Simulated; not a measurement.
# TiO2, space group P3_121: a band structure

Run with the Python package of the program (0.2.0).

`bands_tio2.py`
```python
"""Bands of TiO2 along a path through the zone."""

import warnings

import dft as az
import numpy as np

warnings.simplefilter("ignore", az.DeckWarning)

xtal = (
    az.Lattice.of([5.291, 0.0, 0.0], [-2.6455, 4.58214, 0.0], [0.0, 0.0, 6.133])
    .atom("Ti", [0.453, 0.0, 1 / 3])
    .atom("Ti", [0.0, 0.453, 2 / 3])
    .atom("Ti", [0.547, 0.547, 0.0])
    .atom("O", [0.408, 0.303, 0.215])
    .atom("O", [0.697, 0.105, 0.54833])
    .atom("O", [0.895, 0.592, 0.88167])
    .atom("O", [0.303, 0.408, 0.785])
    .atom("O", [0.105, 0.697, 0.45167])
    .atom("O", [0.592, 0.895, 0.11833])
)

# vertices of the path, as fractions of the reciprocal vectors
path = [
    ("G", (0.0, 0.0, 0.0)),
    ("M", (0.5, 0.0, 0.0)),
    ("K", (0.33333, 0.33333, 0.0)),
    ("G", (0.0, 0.0, 0.0)),
    ("A", (0.0, 0.0, 0.5)),
]
model = (
    xtal.calculation()
    .functional("LDA")
    .kpoints(density=2.8)
    .occupations("fixed")
    .band_structure([point for _, point in path], intervals=10)
    .scf(extra_bands=8)
    .density()
    .stress()
)
with warnings.catch_warnings(record=True) as caught:
    warnings.simplefilter("always")
    res = model.run(threads=1, backend="cpu")
print("warnings raised:", sorted(w.category.__name__ for w in caught) or "none")
rep = res.report

print("%-22s %14.5f eV" % ("F = E - TS", rep["free_energy_ev"]))
print("%-22s %14.5f eV" % ("E", rep["internal_energy_ev"]))
print("%-22s %14.5f eV" % ("Harris-Foulkes", rep["harris_foulkes_ev"]))
print("%-22s %14.5f eV" % ("Fermi level", rep["fermi_energy_ev"]))

rho = res.density()
total = sum(ch.density_e_per_ang3 for ch in rho.channels[:2]) if len(rho.channels) < 3 else rho.channels[0].density_e_per_ang3
print("grid", rho.dims, "electrons", round(float(total.mean() * rho.cell_volume_ang3), 4))
print(f"density range {total.min():.4f} to {total.max():.4f} e/A^3")
print(np.array2string(total[:: max(rho.dims[0] // 8, 1), :: max(rho.dims[1] // 8, 1), 0], precision=3, suppress_small=True))

# principal values and the von Mises stress of the deviator
principal = np.linalg.eigvalsh(np.array(rep["stress_gpa"]))
mises = np.sqrt(0.5 * sum((principal[i] - principal[i - 1]) ** 2 for i in range(3)))
print("principal stresses (GPa, compression positive):", np.round(principal, 3))
print(f"mean {principal.mean():.3f} GPa, von Mises {mises:.3f} GPa, PV = {principal.mean() * rep['setup']['cell_volume_ang3'] / 160.21766:.4f} eV")

bands = res.band_structure()
fermi = bands.fermi_energy_ev
print(f"zero of the bands: {fermi:.3f} eV, the Fermi level found on the SCF mesh")
levels = bands.channels[0].eigenvalues_ev - fermi
filled = round(rep["n_electrons"]) // 2
valence, conduction = levels[:, filled - 1], levels[:, filled]
print("k (fractions)              top valence  bottom conduction (eV)")
for k, lo, hi in zip(bands.kpoints_frac, valence, conduction):
    print(f"{k[0]:7.3f} {k[1]:7.3f} {k[2]:7.3f} {lo:12.3f} {hi:13.3f}")
print(f"on this path: least direct gap {np.min(conduction - valence):.3f} eV, least gap {conduction.min() - valence.max():.3f} eV")
```

```console
$ python bands_tio2.py
warnings raised: ['DeckWarning', 'DeckWarning', 'PlacementWarning']
F = E - TS               -10693.32529 eV
E                        -10693.32529 eV
Harris-Foulkes           -10693.32529 eV
Fermi level                   1.97338 eV
grid (36, 36, 45) electrons 72.0
density range 0.0054 to 10.0709 e/A^3
[[ 0.009  0.009  0.012  0.017  0.059  0.27   0.452  0.151  0.027]
 [ 0.009  0.013  0.026  0.033  0.029  0.046  0.09   0.068  0.022]
 [ 0.012  0.026  0.059  0.093  0.075  0.038  0.029  0.024  0.014]
 [ 0.017  0.033  0.093  0.206  0.346  0.14   0.069  0.062  0.033]
 [ 0.059  0.029  0.075  0.346  4.425  4.127  0.309  0.293  0.211]
 [ 0.27   0.046  0.038  0.14   4.127 10.071  3.237  0.583  0.893]
 [ 0.452  0.09   0.029  0.069  0.309  3.237  2.88   0.353  0.63 ]
 [ 0.151  0.068  0.024  0.062  0.293  0.583  0.353  0.11   0.12 ]
 [ 0.027  0.022  0.014  0.033  0.211  0.893  0.63   0.12   0.031]]
principal stresses (GPa, compression positive): [-1.605 -1.605  2.55 ]
mean -0.220 GPa, von Mises 4.155 GPa, PV = -0.2041 eV
zero of the bands: 1.973 eV, the Fermi level found on the SCF mesh
k (fractions)              top valence  bottom conduction (eV)
  0.000   0.000   0.000       -0.273         3.723
  0.050   0.000   0.000       -0.269         3.731
  0.100   0.000   0.000       -0.254         3.754
  0.150   0.000   0.000       -0.226         3.786
  0.200   0.000   0.000       -0.188         3.821
  0.250   0.000   0.000       -0.145         3.851
  0.300   0.000   0.000       -0.101         3.872
  0.350  -0.000   0.000       -0.060         3.883
  0.400   0.000   0.000       -0.028         3.888
  0.450   0.000   0.000       -0.007         3.890
  0.500   0.000   0.000        0.000         3.890
  0.483   0.033   0.000       -0.003         3.896
  0.467   0.067   0.000       -0.013         3.895
  0.450   0.100   0.000       -0.029         3.885
  0.433   0.133   0.000       -0.049         3.872
  0.417   0.167   0.000       -0.070         3.857
  0.400   0.200   0.000       -0.089         3.843
  0.383   0.233   0.000       -0.104         3.830
  0.367   0.267   0.000       -0.113         3.820
  0.350   0.300   0.000       -0.116         3.814
  0.333   0.333   0.000       -0.117         3.811
  0.300   0.300   0.000       -0.118         3.821
  0.267   0.267   0.000       -0.127         3.851
  0.233   0.233   0.000       -0.146         3.897
  0.200   0.200   0.000       -0.173         3.935
  0.167   0.167   0.000       -0.202         3.906
  0.133   0.133   0.000       -0.229         3.855
  0.100   0.100   0.000       -0.249         3.806
  0.067   0.067   0.000       -0.263         3.763
  0.033   0.033   0.000       -0.270         3.734
  0.000   0.000   0.000       -0.273         3.723
  0.000   0.000   0.050       -0.265         3.732
  0.000   0.000   0.100       -0.247         3.759
  0.000   0.000   0.150       -0.220         3.803
  0.000   0.000   0.200       -0.185         3.862
  0.000   0.000   0.250       -0.149         3.896
  0.000   0.000   0.300       -0.114         3.851
  0.000   0.000   0.350       -0.085         3.818
  0.000   0.000   0.400       -0.062         3.795
  0.000   0.000   0.450       -0.048         3.782
  0.000   0.000   0.500       -0.044         3.778
on this path: least direct gap 3.822 eV, least gap 3.723 eV
```

What to keep in mind:
- Total energies depend on the potentials; only differences at equal settings carry meaning. A total without «per atom» is that of the cell as typed.
- No spin polarisation was allowed.
- Along an axis with an odd division the mesh misses the point at one half; a gap read on a finite mesh is an upper bound on this functional's gap.
- Semilocal gaps usually lie well under measured ones.
- The computed bands are complete only to about 5.5 eV above the Fermi level.
- The Fermi level of a run with fixed occupations marks the highest occupied state on its mesh, not mid-gap.
- The zero of the levels is a convention of the potentials, so an absolute Fermi energy is no work function.
- The fields are valence quantities on the plane-wave grid; their values near the nuclei depend on the potentials.
- The starting cell is as deposited in a crystallographic database; the results hold for this polymorph, which needn't be the stable one.
- Levels are Kohn-Sham eigenvalues on this mesh.
- Finished in 17 s on 1 thread of Arm Neoverse V2 (shared host), peak memory 0.46 GiB.
